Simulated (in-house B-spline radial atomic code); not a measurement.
# Fm³¹⁺: ionisation energy by several methods

Wanted: one ionisation energy, Fm³¹⁺ to configuration [Xe] 4f14, up the ladder of functionals.

The numbers are computed with in-house B-spline radial atomic code version 1 (scalar-relativistic (X2C), several functionals, spin-polarised, exact exchange averaged over the configuration; spherical all-electron atom at the radial basis limit), except any that are marked as measured or tabulated.

## 1. Starting point

- element: fermium (Z = 100)
- charge: +31
- electrons: 69
- configuration: [Xe] 4f14 5d1
- nucleus: Fermi, rms radius 5.885 fm

Outer shells as boxes (Hund's rule):

[Xe] 4f14 5d1
```
[Xe] core
4f [↑↓][↑↓][↑↓][↑↓][↑↓][↑↓][↑↓]
5d [↑ ][  ][  ][  ][  ]
```

Where spins are not typed, each open shell is filled with up spins first.

## 2. BHandHLYP, a global hybrid

Settings of the run:

```ini
Z = 100
electrons = 69.0
configuration = [Xe] 4f14 5d1
hamiltonian = x2c
method = bhandhlyp
spin_polarised = True
nucleus = fermi
rms_radius = 5.885171946257791
mass_number = 257
atomic_mass = 257.095105419
speed_of_light = 137.035999084
exact_exchange = averaged over the configuration
```

On the command line:

```sh
$ python run_scf.py task.json out
```

One command runs all members of the session, one after another, from task.json.

From the run's result record (rounded, not every field):

```text
{
  "status": "converged",
  "scf [iteration, energy, orbital gradient]": [
    [1, -34101.5775298, 6.63],
    [2, -34288.7011456, 2.89],
    [3, -34326.3227463, 0.922],
    [4, -34330.0437213, 0.275],
    [5, -34330.3258902, 0.113],
    [6, -34330.3937139, 0.00429],
    [7, -34330.3937406, 0.000187],
    [8, -34330.3937407, 1.48e-05],
    [9, -34330.3937407, 1.71e-07]
  ],
  "energy [hartree]": {"total": -34330.3937407, "kinetic": 44364.8617521, "nuclear": -88420.831933, "coulomb": 10257.3107221, "exact_exchange": -262.033403567, "xc": -269.700878284},
  "orbitals [hartree, bohr; first row names the columns]": [
    ["name", "occ", "eps", "<r>", "<r^2>", "<1/r>", "r_max"],
    ["1s up", 1.0, -5265.4328, 0.011003, 0.00017829, 170.96, 0.0057988],
    ["1s down", 1.0, -5265.4327, 0.011003, 0.00017829, 170.96, 0.0057988],
    ["2s up", 1.0, -1047.8751, 0.04917, 0.0029435, 41.526, 0.041984],
    ["2s down", 1.0, -1047.8544, 0.04917, 0.0029435, 41.527, 0.041984],
    ["2p up", 3.0, -858.14458, 0.047108, 0.0027439, 27.814, 0.036047],
    ["2p down", 3.0, -858.12316, 0.047108, 0.0027438, 27.815, 0.036047],
    ["3s up", 1.0, -297.86281, 0.12915, 0.019267, 14.408, 0.12038],
    ["3s down", 1.0, -297.85393, 0.12915, 0.019266, 14.408, 0.12038],
    ["3p up", 3.0, -245.66846, 0.13465, 0.021176, 10.85, 0.12435],
    ["3p down", 3.0, -245.65825, 0.13465, 0.021174, 10.851, 0.12435],
    ["3d up", 5.0, -202.26212, 0.12435, 0.018071, 9.6287, 0.1026],
    ["3d down", 5.0, -202.24316, 0.12435, 0.018072, 9.6283, 0.10261],
    ["4s up", 1.0, -103.85032, 0.27752, 0.087076, 6.0508, 0.26662],
    ["4s down", 1.0, -103.82829, 0.27753, 0.087083, 6.0497, 0.26664],
    ["4p up", 3.0, -86.506904, 0.29983, 0.10219, 4.8471, 0.28673],
    ["4p down", 3.0, -86.485991, 0.29983, 0.10218, 4.8466, 0.28675],
    ["4d up", 5.0, -69.90457, 0.31037, 0.11067, 4.2872, 0.29017],
    ["4d down", 5.0, -69.874822, 0.31035, 0.11063, 4.2869, 0.29023],
    ["5s up", 1.0, -46.783628, 0.53898, 0.32375, 2.8502, 0.5301],
    ["5s down", 1.0, -46.680065, 0.53849, 0.32322, 2.8549, 0.5297],
    ["5p up", 3.0, -40.438982, 0.58827, 0.38656, 2.3956, 0.57971],
    ["5p down", 3.0, -40.308381, 0.588, 0.38627, 2.3976, 0.57935],
    ["4f up", 7.0, -53.838907, 0.29754, 0.10212, 3.9408, 0.24669],
    ["4f down", 7.0, -53.819266, 0.29744, 0.10204, 3.9416, 0.24669],
    ["5d up", 1.0, -34.020026, 0.63699, 0.45596, 2.1243, 0.62593]
  ],
  "sum_r [bohr^k]": {"-1": 943.508, "1": 17.57852, "2": 7.113336},
  "radius_at_0.001 [bohr]": 1.395,
  "radius_enclosing_fraction [bohr]": {"0.5": 0.2187, "0.9": 0.5322, "0.99": 0.8517},
  "slater [hartree]": {
    "F0(5p up,5p up)": 1.5223,
    "F2(5p up,5p up)": 0.8186,
    "F0(5p up,5p down)": 1.5227,
    "F2(5p up,5p down)": 0.81861,
    "F0(5p up,5d up)": 1.4591,
    "F2(5p up,5d up)": 0.771,
    "G1(5p up,5d up)": 0.97055,
    "G3(5p up,5d up)": 0.62024,
    "F0(5p down,5p down)": 1.523,
    "F2(5p down,5p down)": 0.81861,
    "F0(5p down,5d up)": 1.4594,
    "F2(5p down,5d up)": 0.77091,
    "F0(5d up,5d up)": 1.4058,
    "F2(5d up,5d up)": 0.74445,
    "F4(5d up,5d up)": 0.51656
  },
  "ionisation_energy [hartree]": 34.3308068
}
```

Wall time 0.44 s (1 thread, shared host).

The run also solves the next ion with the same method; the record keeps the difference, ionisation_energy. radius_at_0.001 is where the density falls to 0.001 electrons per bohr³.

Radial density 4πr²n(r) and radial functions P(r) = rR(r):

```tsv
r (bohr)	4πr²n	5p down	5d up
0.00119	69.71	0.0177	0.0001
0.00177	96.65	0.0303	0.0003
0.00263	126.5	0.0519	0.0008
0.00391	152.4	0.0886	0.0021
0.00582	163.6	0.1493	0.0056
0.00865	152.2	0.2422	0.0151
0.0129	131.1	0.3680	0.0393
0.0191	138.9	0.4909	0.0954
0.0284	186.0	0.5166	0.2141
0.0423	195.6	0.2813	0.4166
0.0628	156.6	-0.2622	0.6337
0.0934	188.8	-0.6969	0.6019
0.139	161.4	-0.2239	-0.0058
0.206	127.4	0.8400	-0.8248
0.307	126.0	0.5323	-0.5816
0.456	49.48	-1.1714	0.8895
0.678	19.95	-1.4421	1.4791
1.01	1.529	-0.4135	0.5923
1.50	0.007148	-0.0250	0.0565
2.23	7.426e-07	-0.0002	0.0007
```

On the record's full grid the radial density has clear maxima near r = 0.0058, 0.035, 0.11, 0.25 bohr.

## 3. TPSSh, a global hybrid

Changes to the settings of step 2:

```diff
@@ -4,3 +4,3 @@
 hamiltonian = x2c
-method = bhandhlyp
+method = tpssh
 spin_polarised = True
```

Main fields:

```text
{
  "status": "converged",
  "iterations": 9,
  "energy [hartree]": {"total": -34329.8290614, "kinetic": 44368.6954568, "nuclear": -88423.5485229, "coulomb": 10256.439555, "exact_exchange": -52.4012381054, "xc": -479.014312118},
  "orbitals [hartree, bohr; first row names the columns]": [
    ["name", "occ", "eps", "<r>"],
    ["1s up", 1.0, -5252.2069, 0.011004],
    ["1s down", 1.0, -5252.2071, 0.011004],
    ["2s up", 1.0, -1042.3284, 0.049174],
    ["2s down", 1.0, -1042.3142, 0.049174],
    ["2p up", 3.0, -853.50726, 0.047102],
    ["2p down", 3.0, -853.49369, 0.047102],
    ["3s up", 1.0, -295.0958, 0.12918],
    ["3s down", 1.0, -295.09044, 0.12917],
    ["3p up", 3.0, -243.32561, 0.13467],
    ["3p down", 3.0, -243.31909, 0.13467],
    ["3d up", 5.0, -200.33043, 0.12433],
    ["3d down", 5.0, -200.31778, 0.12433],
    ["4s up", 1.0, -102.43587, 0.2776],
    ["4s down", 1.0, -102.42236, 0.27762],
    ["4p up", 3.0, -85.30857, 0.30013],
    ["4p down", 3.0, -85.296859, 0.30013],
    ["4d up", 5.0, -68.975445, 0.31061],
    ["4d down", 5.0, -68.959104, 0.31058],
    ["5s up", 1.0, -46.29989, 0.53834],
    ["5s down", 1.0, -46.220958, 0.53786],
    ["5p up", 3.0, -40.120753, 0.58769],
    ["5p down", 3.0, -40.026527, 0.58741],
    ["4f up", 7.0, -53.192914, 0.29772],
    ["4f down", 7.0, -53.176647, 0.29763],
    ["5d up", 1.0, -33.755206, 0.63575]
  ],
  "sum_r [bohr^k]": {"-1": 943.554, "1": 17.57926, "2": 7.111723},
  "ionisation_energy [hartree]": 34.3268998
}
```

Run time: 0.62 s. Hardware: 1 thread, shared host.

Meta-GGA runs start from a PBE run whose iterations are not counted.

## 4. LC-ωPBE, a range-separated hybrid

Changes to the settings of step 3:

```diff
@@ -4,3 +4,3 @@
 hamiltonian = x2c
-method = tpssh
+method = lc_wpbe
 spin_polarised = True
```

Main fields:

```text
{
  "status": "converged",
  "iterations": 9,
  "energy [hartree]": {"total": -34331.7217889, "kinetic": 44380.2807267, "nuclear": -88435.4609299, "coulomb": 10256.6425206, "exact_exchange": -15.2857724583, "xc": -517.898333873},
  "orbitals [hartree, bohr; first row names the columns]": [
    ["name", "occ", "eps", "<r>"],
    ["1s up", 1.0, -5246.8428, 0.011005],
    ["1s down", 1.0, -5246.8429, 0.011005],
    ["2s up", 1.0, -1040.7827, 0.049184],
    ["2s down", 1.0, -1040.7683, 0.049184],
    ["2p up", 3.0, -852.31206, 0.047108],
    ["2p down", 3.0, -852.29959, 0.047108],
    ["3s up", 1.0, -294.45304, 0.12922],
    ["3s down", 1.0, -294.44718, 0.12922],
    ["3p up", 3.0, -242.84947, 0.13471],
    ["3p down", 3.0, -242.84304, 0.1347],
    ["3d up", 5.0, -200.05067, 0.12431],
    ["3d down", 5.0, -200.03968, 0.12431],
    ["4s up", 1.0, -102.18768, 0.27759],
    ["4s down", 1.0, -102.17538, 0.27759],
    ["4p up", 3.0, -85.133879, 0.30024],
    ["4p down", 3.0, -85.122498, 0.30022],
    ["4d up", 5.0, -68.925098, 0.31064],
    ["4d down", 5.0, -68.910966, 0.31059],
    ["5s up", 1.0, -46.369972, 0.53788],
    ["5s down", 1.0, -46.298829, 0.5375],
    ["5p up", 3.0, -40.227676, 0.5876],
    ["5p down", 3.0, -40.14483, 0.58737],
    ["4f up", 7.0, -53.248877, 0.29771],
    ["4f down", 7.0, -53.233992, 0.29761],
    ["5d up", 1.0, -33.904777, 0.63583]
  ],
  "sum_r [bohr^k]": {"-1": 943.7234, "1": 17.57882, "2": 7.111747},
  "ionisation_energy [hartree]": 34.3292494
}
```

Run time: 0.88 s. Hardware: 1 thread, shared host.

## 5. Results

| method | rung | total energy (hartree) | ΔSCF (eV) | −ε highest (eV) | ΔSCF less tabulated (eV) |
| --- | --- | --- | --- | --- | --- |
| BHandHLYP | global hybrid | -34330.3937 | 934.19 | 925.73 (5d up) | -9.81 |
| TPSSh | global hybrid | -34329.8291 | 934.08 | 918.53 (5d up) | -9.92 |
| LC-ωPBE | range-separated hybrid | -34331.7218 | 934.15 | 922.60 (5d up) | -9.85 |

**Reading.** Tables give 944 ± 4 eV (tabulated theoretical; NIST Atomic Spectra Database) for the ionisation energy. BHandHLYP misses by -9.81 eV, the least, and TPSSh by -9.92 eV (1.1 %), the most. All methods miss on the same side by much the same amount, which points to something that they share. Relativistic terms that these runs lack can be as large as the gaps between close methods, so the nearest may be so by luck. Spin-orbit coupling is left out. Open shells are averaged (over orientations, and over spins where the run is restricted), while tables refer to the lowest levels.

Cost against accuracy (CPU time on one thread of a shared host; * marks runs that also wrote radial tables):

| method | CPU time | miss (eV) |
| --- | --- | --- |
| BHandHLYP* | 0.44 s | -9.81 |
| TPSSh* | 0.62 s | -9.92 |
| LC-ωPBE | 0.88 s | -9.85 |
